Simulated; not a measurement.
Molecular dynamics of K₂NaMoO₃F₃

The input (input.yaml):

```yaml
crystal:
  lattice:
    - [-6.086256, -6.086256, 0.0]
    - [6.086256, -6.086256, 0.0]
    - [0.0, 0.0, 8.759829]
  atoms:
    - { symbol: K, position: [0.25, 0.75, 0.75832] }
    - { symbol: K, position: [0.25, 0.25, 0.25832] }
    - { symbol: K, position: [0.25, 0.75, 0.25832] }
    - { symbol: K, position: [0.25, 0.25, 0.75832] }
    - { symbol: Na, position: [0.0, 0.5, 0.50543] }
    - { symbol: Na, position: [0.5, 0.5, 0.00543] }
    - { symbol: Mo, position: [0.0, 0.5, 0.022577] }
    - { symbol: Mo, position: [0.5, 0.5, 0.522577] }
    - { symbol: O, position: [0.0, 0.5, 0.227616] }
    - { symbol: O, position: [0.0, 0.71239, 0.980779] }
    - { symbol: O, position: [0.28761, 0.5, 0.480779] }
    - { symbol: O, position: [0.5, 0.5, 0.727616] }
    - { symbol: O, position: [0.71239, 0.5, 0.480779] }
    - { symbol: O, position: [0.0, 0.28761, 0.980779] }
    - { symbol: F, position: [0.0, 0.236168, 0.503225] }
    - { symbol: F, position: [0.0, 0.5, 0.765632] }
    - { symbol: F, position: [0.236168, 0.5, 0.003225] }
    - { symbol: F, position: [0.5, 0.5, 0.265632] }
    - { symbol: F, position: [0.763832, 0.5, 0.003225] }
    - { symbol: F, position: [0.0, 0.763832, 0.503225] }
    - { symbol: K, position: [0.75, 0.25, 0.75832] }
    - { symbol: K, position: [0.75, 0.75, 0.25832] }
    - { symbol: K, position: [0.75, 0.25, 0.25832] }
    - { symbol: K, position: [0.75, 0.75, 0.75832] }
    - { symbol: Na, position: [0.5, 0.0, 0.50543] }
    - { symbol: Na, position: [0.0, 0.0, 0.00543] }
    - { symbol: Mo, position: [0.5, 0.0, 0.022577] }
    - { symbol: Mo, position: [0.0, 0.0, 0.522577] }
    - { symbol: O, position: [0.5, 0.0, 0.227616] }
    - { symbol: O, position: [0.5, 0.21239, 0.980779] }
    - { symbol: O, position: [0.78761, 0.0, 0.480779] }
    - { symbol: O, position: [0.0, 0.0, 0.727616] }
    - { symbol: O, position: [0.21239, 0.0, 0.480779] }
    - { symbol: O, position: [0.5, 0.78761, 0.980779] }
    - { symbol: F, position: [0.5, 0.736168, 0.503225] }
    - { symbol: F, position: [0.5, 0.0, 0.765632] }
    - { symbol: F, position: [0.736168, 0.0, 0.003225] }
    - { symbol: F, position: [0.0, 0.0, 0.265632] }
    - { symbol: F, position: [0.263832, 0.0, 0.003225] }
    - { symbol: F, position: [0.5, 0.263832, 0.503225] }
basis:
  ecutwfc: 420.0
kpoints:
  mp_grid: { grid: [1, 1, 1] }
hamiltonian:
  xc: pbesol
scf:
  occupations: { method: fermi_dirac, width: 0.05 }
  lower_state_search: "off"
md:
  timestep: 1.5
  n_steps: 270
  ensemble: nvt_nose_hoover
  temperature: 900.0
  initial_velocities: maxwell_boltzmann
  seed: 332141
  nose_hoover: { tau: 50.0, chain_length: 5 }
```

Command:

```bash
$ dft run input.yaml --threads 2 --pin off --max-ram 5120MiB --backend cpu --events-out ev --progress --plain --runs-dir out
```

It starts from an unrelaxed structure (largest force component 1.98 eV/Å).

Output, in part (step lines):

```
md step     0: t =     0.00 fs  T =   900.0 K  F+E_penalty+E_count = -53987.83901570 eV  E_kin = 4.537026 eV  conserved = -53983.30198974 eV  (12 SCF iters)
md step     1: t =     1.50 fs  T =   900.1 K  F+E_penalty+E_count = -53987.84000692 eV  E_kin = 4.537659 eV  conserved = -53983.30234732 eV  (11 SCF iters)
md step     2: t =     3.00 fs  T =   899.7 K  F+E_penalty+E_count = -53987.83888329 eV  E_kin = 4.535658 eV  conserved = -53983.30322490 eV  (11 SCF iters)
md step     3: t =     4.50 fs  T =   896.2 K  F+E_penalty+E_count = -53987.82217279 eV  E_kin = 4.517782 eV  conserved = -53983.30439490 eV  (11 SCF iters)
md step     4: t =     6.00 fs  T =   886.1 K  F+E_penalty+E_count = -53987.77240309 eV  E_kin = 4.466954 eV  conserved = -53983.30550031 eV  (11 SCF iters)
md step     5: t =     7.50 fs  T =   866.4 K  F+E_penalty+E_count = -53987.67364305 eV  E_kin = 4.367749 eV  conserved = -53983.30612518 eV  (6 SCF iters)
md step     6: t =     9.00 fs  T =   835.6 K  F+E_penalty+E_count = -53987.51782511 eV  E_kin = 4.212610 eV  conserved = -53983.30592044 eV  (4 SCF iters)
md step     7: t =    10.50 fs  T =   794.8 K  F+E_penalty+E_count = -53987.30992798 eV  E_kin = 4.006874 eV  conserved = -53983.30475468 eV  (5 SCF iters)
[... lines left out ...]
```

The steps, from the saved trajectory:

```csv
time (fs),T (K),potential energy less start (eV),conserved less start (meV/atom)
0.0,900,0.000,0.00
13.5,701,1.010,0.03
27.0,695,1.135,-0.09
40.5,656,1.584,0.03
54.0,657,1.973,0.05
67.5,803,1.636,-0.14
81.0,535,3.245,0.14
94.5,609,3.095,0.10
108.0,704,2.878,-0.06
121.5,640,3.488,0.08
135.0,750,3.308,0.15
148.5,815,3.300,0.09
162.0,780,3.728,0.07
175.5,771,4.020,0.13
189.0,788,4.202,0.19
202.5,891,3.945,0.12
216.0,1014,3.568,0.10
229.5,867,4.476,0.30
243.0,1035,3.736,0.08
256.5,1078,3.570,0.10
270.0,1010,3.838,0.35
283.5,1166,2.760,-0.05
297.0,924,3.613,0.07
310.5,831,3.692,0.20
324.0,873,3.197,-0.07
337.5,749,3.702,0.05
351.0,797,3.454,0.14
364.5,942,2.758,-0.01
378.0,901,2.989,0.06
391.5,870,3.176,0.14
405.0,810,3.515,0.17
```

The run went to its last step. The conserved energy stayed within 0.43 meV per atom of its start (net change 0.17 meV per atom), so the integration is sound. A run of 0.41 ps of so small a system gives no equilibrium averages. Limits of this set-up: coarse k mesh.

Mean squared displacements from the first frame to the last, about the centre of mass: K 0.14 Å², Na 0.15 Å², Mo 0.05 Å², O 0.77 Å², F 2.08 Å².

Last frame:

```xyz
40
Lattice="-6.0863 -6.0863 0.0000 6.0863 -6.0863 0.0000 0.0000 0.0000 8.7598" Properties=species:S:1:pos:R:3
K 3.532 -6.016 7.028
K -0.197 -3.261 1.970
K 2.830 -5.868 2.293
K -0.079 -3.343 6.356
Na 3.100 -2.852 4.230
Na 0.397 -6.236 0.043
Mo 2.792 -3.209 0.269
Mo 0.000 -6.151 4.463
O 1.663 -4.424 0.295
O 4.327 -3.977 9.561
O 1.072 -4.957 3.872
O 0.167 -6.100 6.165
O -1.486 -7.227 4.435
O 1.920 -1.699 9.113
F 1.319 -1.496 4.612
F 4.413 -1.936 8.117
F 2.950 -3.515 -1.797
F -0.159 -6.376 2.084
F -3.635 -9.431 2.363
F 4.519 -4.684 4.585
K -2.852 -6.080 6.558
K 0.256 -9.077 2.218
K -3.153 -6.028 2.457
K -0.177 -8.900 6.394
Na -2.897 -2.819 4.625
Na 0.195 0.275 0.376
Mo -2.959 -3.044 0.037
Mo 0.055 0.156 4.663
O -2.998 -3.110 1.863
O -1.968 -4.498 8.464
O -4.742 -4.777 4.163
O 0.315 0.347 6.315
O -1.328 -0.914 4.495
O 2.065 -7.939 8.271
F 1.308 -7.431 4.396
F -3.080 -3.207 6.508
F -4.580 -4.181 0.369
F -0.383 0.108 2.394
F -1.142 -1.963 -0.214
F -1.418 -4.603 4.109
```

The run took 18 min on 2 threads of Arm Neoverse V1, on a shared host, peak memory 0.78 GiB.
